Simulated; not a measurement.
# C4H6Cl2O2Ti: a spread of methods and bases

Aim: run C4H6Cl2O2Ti under a spread of inputs, and see what each costs and gives.

Computed with an electronic-structure code, Gaussian basis. Level: the settings change from run to run.

### 1 The molecule

An earlier PBE0-D4 in a triple-zeta def2 set relaxation fixed the geometry.

SMILES `[CH3][Ti-]1([Cl])([Cl])[O]C=CC=[O+]1`, 15 atoms, charge 0, spin multiplicity 1.

Atoms are counted from 1 here; the program's logs count them from 0.

Bond lengths: C1–Ti2 2.062 Å, C1–H10 1.090 Å, C1–H11 1.096 Å, C1–H12 1.090 Å, Ti2–Cl3 2.226 Å, Ti2–Cl4 2.198 Å, Ti2–O5 2.039 Å, Ti2–O9 1.956 Å, O5–C6 1.256 Å, C6–C7 1.394 Å, C6–H13 1.096 Å, C7–C8 1.379 Å, C7–H14 1.080 Å, C8–O9 1.272 Å, C8–H15 1.094 Å. Angles: Ti2–C1–H10 109.0°, Ti2–C1–H11 106.3°, Ti2–C1–H12 109.9°, H10–C1–H11 109.7°, H10–C1–H12 111.6°, H11–C1–H12 110.2°, C1–Ti2–Cl3 92.0°, C1–Ti2–Cl4 111.4°, C1–Ti2–O5 82.0°, C1–Ti2–O9 123.4°, Cl3–Ti2–Cl4 103.3°, Cl3–Ti2–O5 164.4°, Cl3–Ti2–O9 90.2°, Cl4–Ti2–O5 92.3°, Cl4–Ti2–O9 123.0°, O5–Ti2–O9 81.3°, Ti2–O5–C6 133.7°, O5–C6–C7 124.6° and more.

### 2 B3LYP/def2-TZVP

Set apart from the defaults: D4 dispersion, the search for lower states set to off.

Input file in.yaml:

```yaml
crystal:
  periodic: [false, false, false]
  atoms:
    - {symbol: C, position_ang: [1.955529, -0.811765, -0.972997]}
    - {symbol: Ti, position_ang: [-0.049204, -1.164713, -0.644593]}
    - {symbol: Cl, position_ang: [0.344582, -3.255646, 0.009223]}
    - {symbol: Cl, position_ang: [-1.138159, -1.422919, -2.536863]}
    - {symbol: O, position_ang: [-0.135292, 0.868568, -0.776935]}
    - {symbol: C, position_ang: [-0.587165, 1.768122, -0.026024]}
    - {symbol: C, position_ang: [-1.173251, 1.541375, 1.218611]}
    - {symbol: C, position_ang: [-1.322805, 0.248511, 1.674960]}
    - {symbol: O, position_ang: [-0.941922, -0.794805, 1.055653]}
    - {symbol: H, position_ang: [2.408833, -1.707268, -1.398169]}
    - {symbol: H, position_ang: [2.396741, -0.605078, 0.008475]}
    - {symbol: H, position_ang: [2.077233, 0.049703, -1.629425]}
    - {symbol: H, position_ang: [-0.511348, 2.795965, -0.398707]}
    - {symbol: H, position_ang: [-1.535018, 2.370528, 1.808770]}
    - {symbol: H, position_ang: [-1.810653, 0.068721, 2.637423]}
basis:
  gaussian: {orbitals: def2-TZVP}
hamiltonian: {xc: {name: B3LYP}, dispersion: d4}
scf: {lower_state_search: off}
```

The run is started by

```
$ dft run in.yaml --threads 5 --pin off --events-out ev --progress --plain --max-ram 66560MiB --backend cuda --devices 0, --max-vram 37GiB
```

The log of the run:

```text
Functional definition: B3LYP
  name "B3LYP"
  cite "Stephens, Devlin, Chabalowski & Frisch, J. Phys. Chem. 98, 11623 (1994) doi:10.1021/j100096a001"
  cite "Becke, Phys. Rev. A 38, 3098 (1988) doi:10.1103/PhysRevA.38.3098"
  cite "Lee, Yang & Parr, Phys. Rev. B 37, 785 (1988) doi:10.1103/PhysRevB.37.785"
  cite "Vosko, Wilk & Nusair, Can. J. Phys. 58, 1200 (1980) doi:10.1139/p80-159"
  parameter a0 = 0.2
  parameter ax = 0.72
  parameter ac = 0.81
  exchange = (1 - a0 - ax)*slater_x + ax*b88_x + a0*exact_x
  correlation = (1 - ac)*vwn_rpa_c + ac*lyp_c
these checks for a lower state are left out or cut short: stability, starts, cluster_reference, orbital_swaps, neighbouring_geometries, increment
2275 factors; their error is unknown
mean field evaluation 1: about -56493.8218 eV, gradient 9.1e1 eV
mean field evaluation 2: about -56307.5534 eV, gradient 3.7e2 eV
mean field evaluation 4: about -56499.5094 eV, gradient 8.0e1 eV
mean field evaluation 8: about -56510.9027 eV, gradient 1.0e0 eV
mean field evaluation 16: about -56511.0482 eV, gradient 1.6e-2 eV
mean field -56511.04824718 eV, -2076.7427185197 hartree, gradient 2.2e-6 eV, S^2 0.000000; 0 other end points of the search recorded, 0 dependent functions left out
reference -56511.04858993 eV, -2076.7427311154 hartree; 51, 51 occupied and 290, 290 virtual orbitals, 2275 factors
Total energy: -56511.86227105 eV, -2076.7726333449 hartree
Checks for a lower state left out: stability, starts, cluster_reference, orbital_swaps, neighbouring_geometries, increment
```

Wall time 10 s (1 × H100 (card shared with other runs) with 5 threads of AMD EPYC 7R13, shared host).

### 3 B3LYP5/aug-pcseg-2

This run has atoms shaken by 0.15 Å, relativity set to none, high accuracy.

Input file in.yaml:

```yaml
crystal:
  periodic: [false, false, false]
  atoms:
    - {symbol: C, position_ang: [1.925553, -0.734564, -1.142174]}
    - {symbol: Ti, position_ang: [-0.013582, -1.201935, -0.539768]}
    - {symbol: Cl, position_ang: [0.324646, -3.110884, -0.163609]}
    - {symbol: Cl, position_ang: [-1.119044, -1.549220, -2.461051]}
    - {symbol: O, position_ang: [-0.120590, 0.987424, -1.057852]}
    - {symbol: C, position_ang: [-0.546543, 1.635600, -0.175008]}
    - {symbol: C, position_ang: [-1.413402, 1.598870, 1.268167]}
    - {symbol: C, position_ang: [-1.190876, 0.175443, 1.372205]}
    - {symbol: O, position_ang: [-1.007275, -0.834866, 0.884506]}
    - {symbol: H, position_ang: [2.478575, -2.113509, -1.465232]}
    - {symbol: H, position_ang: [2.278037, -0.469819, 0.193978]}
    - {symbol: H, position_ang: [1.863616, -0.005022, -1.576986]}
    - {symbol: H, position_ang: [-0.611818, 2.985556, -0.369996]}
    - {symbol: H, position_ang: [-1.511024, 2.367768, 1.503110]}
    - {symbol: H, position_ang: [-1.949654, 0.054095, 2.590923]}
basis:
  gaussian: {orbitals: aug-pcseg-2}
hamiltonian: {xc: {name: B3LYP5}, pseudopotentials: {relativity: none}}
accuracy: high
output: {forces: true}
```

Same command.

The log of the run:

```text
Functional definition: B3LYP5
  name "B3LYP5"
  cite "Stephens, Devlin, Chabalowski & Frisch, J. Phys. Chem. 98, 11623 (1994) doi:10.1021/j100096a001"
  cite "Becke, Phys. Rev. A 38, 3098 (1988) doi:10.1103/PhysRevA.38.3098"
  cite "Lee, Yang & Parr, Phys. Rev. B 37, 785 (1988) doi:10.1103/PhysRevB.37.785"
  cite "Vosko, Wilk & Nusair, Can. J. Phys. 58, 1200 (1980) doi:10.1139/p80-159"
  parameter a0 = 0.2
  parameter ax = 0.72
  parameter ac = 0.81
  exchange = (1 - a0 - ax)*slater_x + ax*b88_x + a0*exact_x
  correlation = (1 - ac)*vwn5_c + ac*lyp_c
9087 factors; integrals over basis functions are off by at most 5.9e-9 eV
mean field evaluation 1: about -56465.0784 eV, gradient 1.0e2 eV
mean field evaluation 2: about -56402.8145 eV, gradient 1.7e2 eV
mean field evaluation 4: about -56482.3702 eV, gradient 5.1e1 eV
mean field evaluation 8: about -56487.3811 eV, gradient 8.7e-1 eV
mean field evaluation 16: about -56487.6823 eV, gradient 7.0e-3 eV
mean field evaluation 32: about -56487.6823 eV, gradient 1.1e-7 eV
mean field -56487.68231524 eV, -2075.8840363590 hartree, gradient 5.5e-8 eV, S^2 0.000000; 0 other end points of the search recorded, 0 dependent functions left out
the calculation of the forces begins
reference -56487.68237219 eV, -2075.8840384518 hartree; 51, 51 occupied and 544, 544 virtual orbitals, 9087 factors
Total energy: -56487.68237219 eV, -2075.8840384518 hartree
Atom 0 at     1.925553    -0.734564    -1.142174 Å, force     2.262193   -17.549829    12.796579 eV/Å
Atom 1 at    -0.013582    -1.201935    -0.539768 Å, force     1.333338     2.606483    -6.666969 eV/Å
Atom 2 at     0.324646    -3.110884    -0.163609 Å, force     1.126454    -5.945693     1.603966 eV/Å
Atom 3 at    -1.119044    -1.549220    -2.461051 Å, force    -0.189974     0.254381    -0.003642 eV/Å
Atom 4 at    -0.120590     0.987424    -1.057852 Å, force     1.017379    -2.993412    -0.961065 eV/Å
Atom 5 at    -0.546543     1.635600    -0.175008 Å, force    -3.958962     9.806688     3.176597 eV/Å
Atom 6 at    -1.413402     1.598870     1.268167 Å, force     8.448300   -27.458367   -14.195008 eV/Å
Atom 7 at    -1.190876     0.175443     1.372205 Å, force    -9.094775    13.375421    13.848537 eV/Å
Atom 8 at    -1.007275    -0.834866     0.884506 Å, force     1.198237    -6.835069    -2.852878 eV/Å
Atom 9 at     2.478575    -2.113509    -1.465232 Å, force    -1.276064     5.018557     0.572539 eV/Å
Atom 10 at     2.278037    -0.469819     0.193978 Å, force    -0.639107    -0.744038    -3.901368 eV/Å
Atom 11 at     1.863616    -0.005022    -1.576986 Å, force     0.090174    13.718195    -9.152552 eV/Å
Atom 12 at    -0.611818     2.985556    -0.369996 Å, force     0.747588    -3.052693    -0.126038 eV/Å
Atom 13 at    -1.511024     2.367768     1.503110 Å, force    -2.962435    20.484015     7.924555 eV/Å
Atom 14 at    -1.949654     0.054095     2.590923 Å, force     1.897655    -0.684638    -2.063252 eV/Å
Dipole moment:     0.150377     0.327607     0.495078 e Å
```

Wall time 33 s (1 × H100 (card shared with other runs) with 5 threads of AMD EPYC 7R13, shared host); peak host memory 2.5 GiB.

Largest force 32.044 eV/Å, dipole 2.94 D.

### 4 r2SCANh/def2-TZVPP

This run has D3(BJ) dispersion, the search for lower states set to off.

Input file in.yaml:

```yaml
crystal:
  periodic: [false, false, false]
  atoms:
    - {symbol: C, position_ang: [1.955529, -0.811765, -0.972997]}
    - {symbol: Ti, position_ang: [-0.049204, -1.164713, -0.644593]}
    - {symbol: Cl, position_ang: [0.344582, -3.255646, 0.009223]}
    - {symbol: Cl, position_ang: [-1.138159, -1.422919, -2.536863]}
    - {symbol: O, position_ang: [-0.135292, 0.868568, -0.776935]}
    - {symbol: C, position_ang: [-0.587165, 1.768122, -0.026024]}
    - {symbol: C, position_ang: [-1.173251, 1.541375, 1.218611]}
    - {symbol: C, position_ang: [-1.322805, 0.248511, 1.674960]}
    - {symbol: O, position_ang: [-0.941922, -0.794805, 1.055653]}
    - {symbol: H, position_ang: [2.408833, -1.707268, -1.398169]}
    - {symbol: H, position_ang: [2.396741, -0.605078, 0.008475]}
    - {symbol: H, position_ang: [2.077233, 0.049703, -1.629425]}
    - {symbol: H, position_ang: [-0.511348, 2.795965, -0.398707]}
    - {symbol: H, position_ang: [-1.535018, 2.370528, 1.808770]}
    - {symbol: H, position_ang: [-1.810653, 0.068721, 2.637423]}
basis:
  gaussian: {orbitals: def2-TZVPP}
hamiltonian: {xc: {name: r2SCANh}, dispersion: d3bj}
scf: {lower_state_search: off}
output: {forces: true}
```

The command is unchanged.

The log of the run:

```text
Warning: the engine holds no damping parameters fitted to this dispersion correction and functional, so the run takes those fitted to r2scanh beside the three-body term, which d3bj leaves out (hamiltonian.dispersion, under Limitations)
Functional definition: r2SCANh
  name "r2SCANh"
  cite "Bursch, Neugebauer, Ehlert & Grimme, J. Chem. Phys. 156, 134105 (2022) doi:10.1063/5.0086040"
  cite "Furness, Kaplan, Ning, Perdew & Sun, J. Phys. Chem. Lett. 11, 8208 (2020) doi:10.1021/acs.jpclett.0c02405"
  cite "Furness, Kaplan, Ning, Perdew & Sun, J. Phys. Chem. Lett. 11, 9248 (2020) doi:10.1021/acs.jpclett.0c03077"
  parent r2scan
  parameter a = 0.1
  parameter k0 = 0.174
  parameter k1 = 0.065
  parameter a1 = 4.9479
  exchange = (1 - a)*r2scan_x(k0 = k0, k1 = k1, a1 = a1) + a*exact_x
  correlation = r2scan_c
these checks for a lower state are left out or cut short: stability, starts, cluster_reference, orbital_swaps, neighbouring_geometries, increment
2405 factors; their error is unknown
mean field evaluation 1: about -56486.7761 eV, gradient 8.6e1 eV
mean field evaluation 2: about -56339.3554 eV, gradient 3.2e2 eV
mean field evaluation 4: about -56489.6889 eV, gradient 8.4e1 eV
mean field evaluation 8: about -56502.2649 eV, gradient 1.3e0 eV
mean field evaluation 16: about -56502.3205 eV, gradient 2.0e-2 eV
mean field evaluation 32: about -56502.3205 eV, gradient 8.4e-6 eV
mean field -56502.32051722 eV, -2076.4219803596 hartree, gradient 8.4e-6 eV, S^2 0.000000; 0 other end points of the search recorded, 0 dependent functions left out
the calculation of the forces begins
reference -56502.32053186 eV, -2076.4219808973 hartree; 51, 51 occupied and 367, 367 virtual orbitals, 2405 factors
Total energy: -56502.48770902 eV, -2076.4281245449 hartree
Atom 0 at     1.955529    -0.811765    -0.972997 Å, force     0.141180     0.036929    -0.052115 eV/Å
Atom 1 at    -0.049204    -1.164713    -0.644593 Å, force     0.010272     0.124823     0.071784 eV/Å
Atom 2 at     0.344582    -3.255646     0.009223 Å, force     0.000554    -0.104656     0.040587 eV/Å
Atom 3 at    -1.138159    -1.422919    -2.536863 Å, force    -0.065433    -0.012947    -0.100610 eV/Å
Atom 4 at    -0.135292     0.868568    -0.776935 Å, force     0.035862    -0.110762    -0.067307 eV/Å
Atom 5 at    -0.587165     1.768122    -0.026024 Å, force    -0.035145     0.167488     0.040905 eV/Å
Atom 6 at    -1.173251     1.541375     1.218611 Å, force    -0.015792     0.057307     0.025298 eV/Å
Atom 7 at    -1.322805     0.248511     1.674960 Å, force    -0.066042     0.063723     0.127459 eV/Å
Atom 8 at    -0.941922    -0.794805     1.055653 Å, force     0.015507    -0.095226    -0.031191 eV/Å
Atom 9 at     2.408833    -1.707268    -1.398169 Å, force    -0.032935     0.069057     0.036465 eV/Å
Atom 10 at     2.396741    -0.605078     0.008475 Å, force    -0.035586    -0.014550    -0.066803 eV/Å
Atom 11 at     2.077233     0.049703    -1.629425 Å, force     0.000672    -0.067914     0.056886 eV/Å
Atom 12 at    -0.511348     2.795965    -0.398707 Å, force    -0.005790    -0.055795     0.019516 eV/Å
Atom 13 at    -1.535018     2.370528     1.808770 Å, force     0.025965    -0.061328    -0.043004 eV/Å
Atom 14 at    -1.810653     0.068721     2.637423 Å, force     0.026710     0.003851    -0.057869 eV/Å
Dipole moment:    -0.135628     1.038987     0.601565 e Å
Checks for a lower state left out: stability, starts, cluster_reference, orbital_swaps, neighbouring_geometries, increment
```

It took 10 s on 1 × H100 (card shared with other runs) with 5 threads of AMD EPYC 7R13, shared host.

Largest force 0.176 eV/Å, dipole 5.80 D.

### 5 B97/x2c-TZVPPall

Set apart from the defaults: multiplicity 3, atoms shaken by 0.15 Å.

Input file in.yaml:

```yaml
crystal:
  periodic: [false, false, false]
  atoms:
    - {symbol: C, position_ang: [1.732660, -0.644374, -1.054461]}
    - {symbol: Ti, position_ang: [0.193787, -1.191663, -0.601348]}
    - {symbol: Cl, position_ang: [0.442686, -3.423341, 0.111131]}
    - {symbol: Cl, position_ang: [-1.339795, -1.300142, -2.747785]}
    - {symbol: O, position_ang: [-0.238463, 0.871969, -0.693187]}
    - {symbol: C, position_ang: [-0.675196, 1.926239, -0.145710]}
    - {symbol: C, position_ang: [-0.932217, 1.539898, 1.086251]}
    - {symbol: C, position_ang: [-1.231494, -0.072856, 1.793724]}
    - {symbol: O, position_ang: [-1.145415, -0.796278, 1.088251]}
    - {symbol: H, position_ang: [2.306608, -1.733409, -1.240679]}
    - {symbol: H, position_ang: [2.322844, -0.633586, -0.154616]}
    - {symbol: H, position_ang: [2.450317, 0.282949, -1.767557]}
    - {symbol: H, position_ang: [-0.629415, 2.642795, -0.242903]}
    - {symbol: H, position_ang: [-1.625016, 2.175170, 1.910639]}
    - {symbol: H, position_ang: [-1.978379, -0.000592, 2.797839]}
basis:
  gaussian: {orbitals: x2c-TZVPPall}
magnetization: {spin_polarized: true, initial_magnetization: 2}
hamiltonian: {xc: {name: B97}}
```

The command is unchanged.

The log of the run:

```text
Functional definition: B97
  name "B97"
  cite "Becke, J. Chem. Phys. 107, 8554 (1997) doi:10.1063/1.475007"
  parameter cx = 0.1943
  parameter cx0 = 0.8094
  parameter cx1 = 0.5073
  parameter cx2 = 0.7481
  parameter css0 = 0.1737
  parameter css1 = 2.3487
  parameter css2 = -2.4868
  parameter cos0 = 0.9454
  parameter cos1 = 0.7471
  parameter cos2 = -4.5961
  exchange = spin_sum(e_x_unif_s*poly(b97_u_x, cx0, cx1, cx2)) + cx*exact_x
  correlation = spin_sum(e_c_pw_same_spin*poly(b97_u_same, css0, css1, css2))
      + integral(e_c_pw_opposite_spin*poly(b97_u_opposite, cos0, cos1, cos2))
2459 factors; their error is unknown
mean field evaluation 1: about -56655.1922 eV, gradient 7.7e1 eV
mean field evaluation 2: about -56080.1375 eV, gradient 3.6e2 eV
mean field evaluation 4: about -56588.6122 eV, gradient 1.7e2 eV
mean field evaluation 8: about -56684.1509 eV, gradient 5.9e0 eV
mean field evaluation 16: about -56684.4085 eV, gradient 1.9e-5 eV
mean field evaluation 32: about -56684.3936 eV, gradient 1.7e0 eV
mean field -56684.40852642 eV, -2083.1135912740 hartree, gradient 3.1e-6 eV, S^2 2.018494; 8 other end points of the search recorded, 0 dependent functions left out
reference -56684.40856357 eV, -2083.1135926390 hartree; 52, 50 occupied and 366, 368 virtual orbitals, 2459 factors
Total energy: -56684.40856357 eV, -2083.1135926390 hartree
Relativity: scalar
```

It took 26 s on 1 × H100 (card shared with other runs) with 5 threads of AMD EPYC 7R13, shared host; peak host memory 1.3 GiB.

⟨S²⟩ 2.018.

### 6 HSE06/ANO-RCC-VTZP

Options: D4 dispersion, the search for lower states set to full.

Input file in.yaml:

```yaml
crystal:
  periodic: [false, false, false]
  atoms:
    - {symbol: C, position_ang: [1.955529, -0.811765, -0.972997]}
    - {symbol: Ti, position_ang: [-0.049204, -1.164713, -0.644593]}
    - {symbol: Cl, position_ang: [0.344582, -3.255646, 0.009223]}
    - {symbol: Cl, position_ang: [-1.138159, -1.422919, -2.536863]}
    - {symbol: O, position_ang: [-0.135292, 0.868568, -0.776935]}
    - {symbol: C, position_ang: [-0.587165, 1.768122, -0.026024]}
    - {symbol: C, position_ang: [-1.173251, 1.541375, 1.218611]}
    - {symbol: C, position_ang: [-1.322805, 0.248511, 1.674960]}
    - {symbol: O, position_ang: [-0.941922, -0.794805, 1.055653]}
    - {symbol: H, position_ang: [2.408833, -1.707268, -1.398169]}
    - {symbol: H, position_ang: [2.396741, -0.605078, 0.008475]}
    - {symbol: H, position_ang: [2.077233, 0.049703, -1.629425]}
    - {symbol: H, position_ang: [-0.511348, 2.795965, -0.398707]}
    - {symbol: H, position_ang: [-1.535018, 2.370528, 1.808770]}
    - {symbol: H, position_ang: [-1.810653, 0.068721, 2.637423]}
basis:
  gaussian: {orbitals: ANO-RCC-VTZP}
hamiltonian: {xc: {name: HSE06}, dispersion: d4}
scf: {lower_state_search: full}
```

The command is unchanged.

The log of the run:

```text
Functional definition: HSE06
  name "HSE06"
  cite "Heyd, Scuseria & Ernzerhof, J. Chem. Phys. 118, 8207 (2003) doi:10.1063/1.1564060"
  cite "Krukau, Vydrov, Izmaylov & Scuseria, J. Chem. Phys. 125, 224106 (2006) doi:10.1063/1.2404663"
  cite "Heyd & Scuseria, J. Chem. Phys. 120, 7274 (2004) doi:10.1063/1.1668634"
  cite "Ernzerhof & Perdew, J. Chem. Phys. 109, 3313 (1998) doi:10.1063/1.476928"
  cite "Perdew, Burke & Ernzerhof, Phys. Rev. Lett. 77, 3865 (1996) doi:10.1103/PhysRevLett.77.3865"
  parent pbe
  parameter a = 0.25
  parameter omega = 0.11/bohr
  # The whole range is PBE's own exchange, as in plane waves. The composition of these papers is wPBEh.
  exchange = pbe_x - a*pbe_x_sr(omega) + a*exact_x_sr(omega)
  correlation = pbe_c
3003 factors; their error is unknown
172 factors; integrals over basis functions are off by at most 1.1e-6 eV
mean field evaluation 1: about -56671.6982 eV, gradient 8.5e1 eV
mean field evaluation 2: about -56465.6492 eV, gradient 3.9e2 eV
mean field evaluation 4: about -56677.6892 eV, gradient 7.0e1 eV
mean field evaluation 8: about -56686.8422 eV, gradient 9.0e-1 eV
mean field evaluation 16: about -56686.9826 eV, gradient 5.7e-3 eV
mean field evaluation 32: about -56390.0565 eV, gradient 4.0e2 eV
mean field evaluation 64: about -56686.7972 eV, gradient 4.6e0 eV
mean field -56686.98264122 eV, -2083.2081882481 hartree, gradient 2.5e-5 eV, S^2 0.000000; 3 other end points of the search recorded, 0 dependent functions left out
reference -56686.98273308 eV, -2083.2081916238 hartree; 51, 51 occupied and 340, 340 virtual orbitals, 3003 factors
Total energy: -56687.39740201 eV, -2083.2234304260 hartree
Relativity: scalar
```

Run time: 19 s. Hardware: 1 × H100 (card shared with other runs) with 5 threads of AMD EPYC 7R13, shared host; peak host memory 1.3 GiB.

(Part 1 of 2 ends here.)
